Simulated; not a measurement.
Crystal: ThRh3.

```xyz
4
Lattice="4.1390 0.0000 0.0000 0.0000 4.1390 0.0000 0.0000 0.0000 4.1390" Properties=species:S:1:pos:R:3 pbc="T T T"
Th   -0.0343   -0.1144    0.0962
Rh    2.0914    2.1305    0.0282
Rh    2.0848   -0.0028    2.1381
Rh    0.0808    2.1305    2.0617
```

The cell isn't the ideal one: atoms moved at random, drawn with an rms of 0.1 Å.

- Program: an electronic-structure code
- Task: relaxation of cell and atoms
- Functional: BLYP
- Potentials or basis: built-in PAW
- Cutoff: 420 eV (not typed: the program's choice for these potentials)
- k mesh: 7 × 7 × 7
- Occupations: cold, width 0.15 eV
- Spin: collinear spin, program default start

At the start: volume 17.73 Å³/atom.

Where does the relaxation end?

It ends after 5 steps and the volume is 18.67 Å³/atom (+5.3 %); space group Pm-3m (No. 221, to 0.05 Å); moment 0.00 μB per cell.

Step by step:
| step | energy change (eV) | largest force (eV/Å) | volume (Å³) |
| --- | --- | --- | --- |
| 1 | 0.0000 | 1.6043 | 70.91 |
| 2 | -0.0859 | 0.3684 | 80.40 |
| 3 | -0.2843 | 0.0136 | 74.22 |
| 4 | -0.2856 | 0.0006 | 74.69 |
| 5 | -0.2871 | 0.0006 | 74.69 |

Final structure:
```yaml
crystal:
  lattice:
    - [4.21154, -0.00003, -0.00001]
    - [-0.00003, 4.21090, -0.00015]
    - [-0.00001, -0.00015, 4.21153]
  atoms:
    - { symbol: Th, position: [0.00505, 0.00027, 0.01119] }
    - { symbol: Rh, position: [0.50505, 0.50029, 0.01118] }
    - { symbol: Rh, position: [0.50505, 0.00029, 0.51118] }
    - { symbol: Rh, position: [0.00509, 0.50029, 0.51119] }
```

Caveat: the plane-wave basis is chosen anew once the cell has moved, so the energies of steps on either side of that aren't comparable; the PAW data sets come from PBE, with cores solved anew for the run's functional, which leaves a small shift of forces and pressure.

Timing: the BLYP cell relaxation behind this (4 atoms in its input) took 3 min of wall time on 2 threads of Arm Neoverse V1, with a peak memory of 0.9 GiB. Command: `dft run input.yaml --threads 2 --pin off --max-ram 5120MiB --backend cpu --events-out ev --progress --plain --runs-dir out`. The host was shared, and the program was a development build.
